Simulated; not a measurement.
# Ti3C2: a stacking-fault curve

The task, for Ti3C2: slide the crystal rigidly across a (0 0 1) plane.

Computed with an electronic-structure code (DFT PBEsol, scalar-relativistic, plane waves, PAW, unless a step's input says otherwise).

1 further run of the same task is left out (set aside as unsound or not needed).

### Step 1. The starting structure

It takes space group P6_3/mmc (No. 194, hexagonal). Conventional cell: a = 3.042 Å, b = 3.042 Å, c = 14.985 Å, α = 90.00°, β = 90.00°, γ = 120.00°. Ti (site symmetry 3m) has 3 C at 2.05 Å as nearest neighbours. Ti (site symmetry -3m) has 6 C at 2.18 Å as nearest neighbours. C (site symmetry 3m) is surrounded by 6 Ti at 2.05 to 2.18 Å.

Coordinates:

```xyz
10
Lattice="-3.0421 0.0000 0.0000 -1.5210 -2.6345 0.0000 0.0000 0.0000 14.9846" Properties=species:S:1:pos:R:3 pbc="T T T"
Ti   -1.5210   -0.8782   12.6439
Ti   -3.0421   -1.7564    5.1516
Ti   -3.0421   -1.7564    2.3407
Ti   -1.5210   -0.8782    9.8331
Ti    0.0000    0.0000    0.0000
Ti    0.0000    0.0000    7.4923
C    -3.0421   -1.7564   13.7017
C    -1.5210   -0.8782    6.2094
C    -3.0421   -1.7564    8.7753
C    -1.5210   -0.8782    1.2830
```

It goes back to an entry of the Materials Project, which need not be the stable form.

It is the result of an earlier relaxation at this level (volume 12.01 Å³/atom; gap on the mesh: none (metal)).

### Step 2. Zero of energy

Reference values: F = -15837.8384 eV; pressure -0.01 GPa; largest force 0.017 eV/Å; gap on the mesh none (metal). It was computed beforehand with the settings of the runs below.

### Step 3. Setting up a stacking-fault curve

The cut lies on the cell's a–b face, a (0 0 1) plane of area 8.01 Å², between layers 1.28 Å apart (Ti below, C above); the cell is 15.0 Å thick. The cut runs through bonds; the cell's widest gap between layers lies elsewhere, and sliding there would cost far less. Vector c is tilted by f times 1·a + 0·b (length 3.042 Å) with the atoms' Cartesian places fixed: one unrelaxed fault per cell.

### Step 4. f = 0.200

input.yaml reads:

```yaml
crystal:
  lattice:
    - [-3.0420899207, 0.0, 0.0]
    - [-1.5210449603, -2.6345271519, 0.0]
    - [-0.6084179841, 0.0, 14.984649396]
  atoms:
    - { symbol: Ti, position: [0.2731350411, 0.3333333333, 0.3009914613] }
    - { symbol: Ti, position: [0.5064683744, 0.6666666667, 0.8009914613] }
    - { symbol: Ti, position: [0.5439849589, 0.6666666667, 0.6134085387] }
    - { symbol: Ti, position: [0.3106516256, 0.3333333333, 0.1134085387] }
    - { symbol: Ti, position: [-0.09144, 0.0, 0.4572] }
    - { symbol: Ti, position: [-0.19144, 0.0, 0.9572] }
    - { symbol: C, position: [0.5923504561, 0.6666666667, 0.3715810529] }
    - { symbol: C, position: [0.1590171228, 0.3333333333, 0.8715810529] }
    - { symbol: C, position: [0.6581028772, 0.6666666667, 0.0428189471] }
    - { symbol: C, position: [0.2247695439, 0.3333333333, 0.5428189471] }
basis:
  ecutwfc: 420
kpoints:
  mp_grid: { grid: [15, 15, 3] }
hamiltonian:
  xc: pbesol
scf:
  occupations: { method: gaussian, width: 0.15 }
output:
  forces: true
  stress: true
  eigenvalues: true
```

The run is started by

```sh
$ dft run input.yaml --threads 2 --pin off --max-ram 5120MiB --backend cpu --events-out ev --progress --plain --runs-dir out
```

Log (excerpt; [...] marks lines left out):

```text
Warning: RAYON_NUM_THREADS=2 ignored (pool sized by the plan → 2); use --threads N
[...]
Pseudopotentials: kind: paw
Pseudopotential: Ti, paw, valence charge 12, recommended cutoff 420 eV (normal), Ti.paw
Pseudopotential: C, paw, valence charge 4, recommended cutoff 420 eV (normal), C.paw
Functional definition: PBEsol
[...]
Crystal: 10 atoms, lattice volume = 120.094 Å³
Basis set: ecut = 420 eV, 2325 PW (Γ), exchange–correlation on 48×48×216 points (8 copies of the dense FFT grid, shifted against one another)
Bands: 54, of which v1, the nominal top of the filled ones, is band 44 counted from 1 (43 counted from 0)
Symmetry: 1 space group operations
Space group: P1 (ITA 1), of the structure as read, at distance tolerance 4.9e-5 Å
k-points: 338 of 675 (time reversal used)
[...]
SCF iter   1: F=—  HF=-15836.438626 eV  |F-HF|=—  |Δ(HF+E_count)|=         —  Δρ=1.09e-2  dr2=4.87e-1  ethr=1.77e-3  ⟨swp⟩=4.5  Hψ=69471  notcnv=0
[...]
SCF iter   9: F=-15836.397710 eV  HF=-15836.397710 eV  |F-HF|=6.66e-8  |Δ(HF+E_count)|=   6.44e-8  Δρ=4.52e-6  dr2=7.61e-8  ethr=1.14e-10  ⟨swp⟩=10.5  Hψ=68287  notcnv=0
[...]
SCF converged after 9 iterations
Free energy (F): -15836.397710 eV
[...]
E sigma→0 (E₀):  -15836.380936 eV
Entropy (-TS):   -0.033547 eV (-3.355 meV/atom)
Fermi energy:    13.816803 eV
[...]
--- Forces (eV/Å), atoms counted from 1 ---
  atom   1  Ti     0.01321478     0.00458255    -0.09494084
  atom   2  Ti     0.00910105    -0.19034897    -0.14813996
  atom   3  Ti     0.00332449    -0.00671955     0.04000831
  atom   4  Ti     0.60663131    -0.09203370     0.99750123
  atom   5  Ti    -0.01200303     0.00144118    -0.00514735
  atom   6  Ti    -4.37226098    -1.79335058    -3.68375531
  atom   7  C      0.00873960    -0.00937134     0.01307069
  atom   8  C     -0.21171750     0.17093803     0.05197423
[...]
--- Stress (GPa, compression-positive) ---
        2.797815       1.382628       9.070842
        1.382628       2.557355       3.207034
        9.070843       3.207034       7.808074
  P = ⅓ Tr σ = 4.3877 GPa (43.877 kbar)
--- Band table (eV; the first three rows and the last of 338) ---
[...]
```

Wall time 2.1 min (2 threads of AMD EPYC 7R43 (Zen 3), shared host); peak memory 1.6 GiB.

### Step 5. Point f = 0.400

input.yaml reads:

```yaml
crystal:
  lattice:
    - [-3.0420899207, 0.0, 0.0]
    - [-1.5210449603, -2.6345271519, 0.0]
    - [-1.2168359683, 0.0, 14.984649396]
  atoms:
    - { symbol: Ti, position: [0.2129367488, 0.3333333333, 0.3009914613] }
    - { symbol: Ti, position: [0.3462700821, 0.6666666667, 0.8009914613] }
    - { symbol: Ti, position: [0.4213032512, 0.6666666667, 0.6134085387] }
    - { symbol: Ti, position: [0.2879699179, 0.3333333333, 0.1134085387] }
    - { symbol: Ti, position: [-0.18288, 0.0, 0.4572] }
    - { symbol: Ti, position: [-0.38288, 0.0, 0.9572] }
    - { symbol: C, position: [0.5180342455, 0.6666666667, 0.3715810529] }
    - { symbol: C, position: [-0.0152990878, 0.3333333333, 0.8715810529] }
    - { symbol: C, position: [0.6495390878, 0.6666666667, 0.0428189471] }
    - { symbol: C, position: [0.1162057545, 0.3333333333, 0.5428189471] }
basis:
  ecutwfc: 420
kpoints:
  mp_grid: { grid: [15, 15, 3] }
hamiltonian:
  xc: pbesol
scf:
  occupations: { method: gaussian, width: 0.15 }
output:
  forces: true
  stress: true
  eigenvalues: true
```

The run is started by

```sh
$ dft run input.yaml --threads 2 --pin off --max-ram 5120MiB --backend cpu --events-out ev --progress --plain --runs-dir out
```

Log (excerpt; [...] marks lines left out):

```text
Warning: RAYON_NUM_THREADS=2 ignored (pool sized by the plan → 2); use --threads N
[...]
[... 4 set-up lines as earlier in the session ...]
[...]
Crystal: 10 atoms, lattice volume = 120.094 Å³
Basis set: ecut = 420 eV, 2325 PW (Γ), exchange–correlation on 48×48×216 points (8 copies of the dense FFT grid, shifted against one another)
Bands: 54, of which v1, the nominal top of the filled ones, is band 44 counted from 1 (43 counted from 0)
[... 2 set-up lines as earlier in the session ...]
k-points: 338 of 675 (time reversal used)
[...]
SCF converged after 10 iterations
Free energy (F): -15833.629009 eV
[...]
E sigma→0 (E₀):  -15833.606945 eV
Entropy (-TS):   -0.044127 eV (-4.413 meV/atom)
Fermi energy:    13.755719 eV
[...]
--- Forces (eV/Å), atoms counted from 1 ---
  atom   1  Ti     0.01406107    -0.02010244    -0.27309853
  atom   2  Ti     0.12483886    -0.17498775     0.01007389
  atom   3  Ti     0.00122449     0.00894585     0.05408984
  atom   4  Ti     0.60121404    -0.63912651     2.28966232
  atom   5  Ti    -0.00666926     0.00821275     0.01152107
  atom   6  Ti    -3.14795747    -6.69278251   -11.17431473
  atom   7  C      0.00306047    -0.00695356     0.03678330
  atom   8  C     -0.31524473     0.22897478    -0.44211188
[...]
--- Stress (GPa, compression-positive) ---
        3.903036       1.619545       6.784543
        1.619545       8.123898      10.496328
        6.784543      10.496328      22.940982
  P = ⅓ Tr σ = 11.6560 GPa (116.560 kbar)
--- Band table (eV; the first three rows and the last of 338) ---
[...]
```

It took 2.1 min on 2 threads of AMD EPYC 7R43 (Zen 3), shared host; peak memory 1.6 GiB.

### Step 6. Point f = 0.100

input.yaml reads:

```yaml
crystal:
  lattice:
    - [-3.0420899207, 0.0, 0.0]
    - [-1.5210449603, -2.6345271519, 0.0]
    - [-0.3042089921, 0.0, 14.984649396]
  atoms:
    - { symbol: Ti, position: [0.3032341872, 0.3333333333, 0.3009914613] }
    - { symbol: Ti, position: [0.5865675205, 0.6666666667, 0.8009914613] }
    - { symbol: Ti, position: [0.6053258128, 0.6666666667, 0.6134085387] }
    - { symbol: Ti, position: [0.3219924795, 0.3333333333, 0.1134085387] }
    - { symbol: Ti, position: [-0.04572, 0.0, 0.4572] }
    - { symbol: Ti, position: [-0.09572, 0.0, 0.9572] }
    - { symbol: C, position: [0.6295085614, 0.6666666667, 0.3715810529] }
    - { symbol: C, position: [0.246175228, 0.3333333333, 0.8715810529] }
    - { symbol: C, position: [0.662384772, 0.6666666667, 0.0428189471] }
    - { symbol: C, position: [0.2790514386, 0.3333333333, 0.5428189471] }
basis:
  ecutwfc: 420
kpoints:
  mp_grid: { grid: [15, 15, 3] }
hamiltonian:
  xc: pbesol
scf:
  occupations: { method: gaussian, width: 0.15 }
output:
  forces: true
  stress: true
  eigenvalues: true
```

The run is started by

```sh
$ dft run input.yaml --threads 2 --pin off --max-ram 5120MiB --backend cpu --events-out ev --progress --plain --runs-dir out
```

Log (excerpt; [...] marks lines left out):

```text
Warning: RAYON_NUM_THREADS=2 ignored (pool sized by the plan → 2); use --threads N
[...]
[... 4 set-up lines as earlier in the session ...]
[...]
Crystal: 10 atoms, lattice volume = 120.094 Å³
Basis set: ecut = 420 eV, 2337 PW (Γ), exchange–correlation on 48×48×216 points (8 copies of the dense FFT grid, shifted against one another)
Bands: 54, of which v1, the nominal top of the filled ones, is band 44 counted from 1 (43 counted from 0)
[... 2 set-up lines as earlier in the session ...]
k-points: 338 of 675 (time reversal used)
[...]
SCF converged after 9 iterations
Free energy (F): -15837.474511 eV
[...]
E sigma→0 (E₀):  -15837.459478 eV
Entropy (-TS):   -0.030067 eV (-3.007 meV/atom)
Fermi energy:    13.825822 eV
[...]
--- Forces (eV/Å), atoms counted from 1 ---
  atom   1  Ti     0.00455912     0.00063179    -0.01079348
  atom   2  Ti     0.00025482    -0.04528330    -0.02733600
  atom   3  Ti     0.00247048    -0.00112942    -0.00345013
  atom   4  Ti     0.30694572    -0.02432683     0.25987704
  atom   5  Ti    -0.00462715     0.00006358    -0.00185122
  atom   6  Ti    -2.25520303    -0.40113011    -0.90641917
  atom   7  C      0.00474949    -0.00112813    -0.00260388
  atom   8  C     -0.14385272     0.03799296     0.01258920
[...]
--- Stress (GPa, compression-positive) ---
        0.956042       0.426640       4.808129
        0.426640       0.553442       0.730046
        4.808129       0.730046       1.965611
  P = ⅓ Tr σ = 1.1584 GPa (11.584 kbar)
--- Band table (eV; the first three rows and the last of 338) ---
[...]
```

Run time: 1.9 min. Hardware: 2 threads of AMD EPYC 7R43 (Zen 3), shared host; peak memory 1.6 GiB.

### Step 7. f = 0.300

input.yaml reads:

```yaml
crystal:
  lattice:
    - [-3.0420899207, 0.0, 0.0]
    - [-1.5210449603, -2.6345271519, 0.0]
    - [-0.9126269762, 0.0, 14.984649396]
  atoms:
    - { symbol: Ti, position: [0.2430358949, 0.3333333333, 0.3009914613] }
    - { symbol: Ti, position: [0.4263692283, 0.6666666667, 0.8009914613] }
    - { symbol: Ti, position: [0.4826441051, 0.6666666667, 0.6134085387] }
    - { symbol: Ti, position: [0.2993107717, 0.3333333333, 0.1134085387] }
    - { symbol: Ti, position: [-0.13716, 0.0, 0.4572] }
    - { symbol: Ti, position: [-0.28716, 0.0, 0.9572] }
    - { symbol: C, position: [0.5551923508, 0.6666666667, 0.3715810529] }
    - { symbol: C, position: [0.0718590175, 0.3333333333, 0.8715810529] }
    - { symbol: C, position: [0.6538209825, 0.6666666667, 0.0428189471] }
    - { symbol: C, position: [0.1704876492, 0.3333333333, 0.5428189471] }
basis:
  ecutwfc: 420
kpoints:
  mp_grid: { grid: [15, 15, 3] }
hamiltonian:
  xc: pbesol
scf:
  occupations: { method: gaussian, width: 0.15 }
output:
  forces: true
  stress: true
  eigenvalues: true
```

The run is started by

```sh
$ dft run input.yaml --threads 2 --pin off --max-ram 5120MiB --backend cpu --events-out ev --progress --plain --runs-dir out
```

Log (excerpt; [...] marks lines left out):

```text
[...]
SCF converged after 9 iterations
Free energy (F): -15834.897527 eV
[...]
E sigma→0 (E₀):  -15834.875546 eV
Entropy (-TS):   -0.043962 eV (-4.396 meV/atom)
Fermi energy:    13.795480 eV
[...]
--- Forces (eV/Å), atoms counted from 1 ---
  atom   1  Ti     0.01020190     0.00379845    -0.20413181
  atom   2  Ti     0.12597093    -0.32778295    -0.19271037
  atom   3  Ti    -0.00075193    -0.00818292     0.08328393
  atom   4  Ti     0.82202181    -0.35781378     1.78022392
  atom   5  Ti    -0.00608607     0.00690183    -0.00354784
  atom   6  Ti    -4.40934228    -4.24027250    -7.81958091
  atom   7  C      0.00385969    -0.02250876     0.03052189
  atom   8  C     -0.47008881     0.33925705    -0.00913622
[...]
--- Stress (GPa, compression-positive) ---
        3.861676       2.203751       9.769748
        2.203751       5.541971       7.000452
        9.769748       7.000451      15.964288
  P = ⅓ Tr σ = 8.4560 GPa (84.560 kbar)
--- Band table (eV; the first three rows and the last of 338) ---
[...]
```

Run time: 2 min. Hardware: 2 threads of AMD EPYC 7R43 (Zen 3), shared host; peak memory 1.6 GiB.

(Part 1 of 2 ends here.)
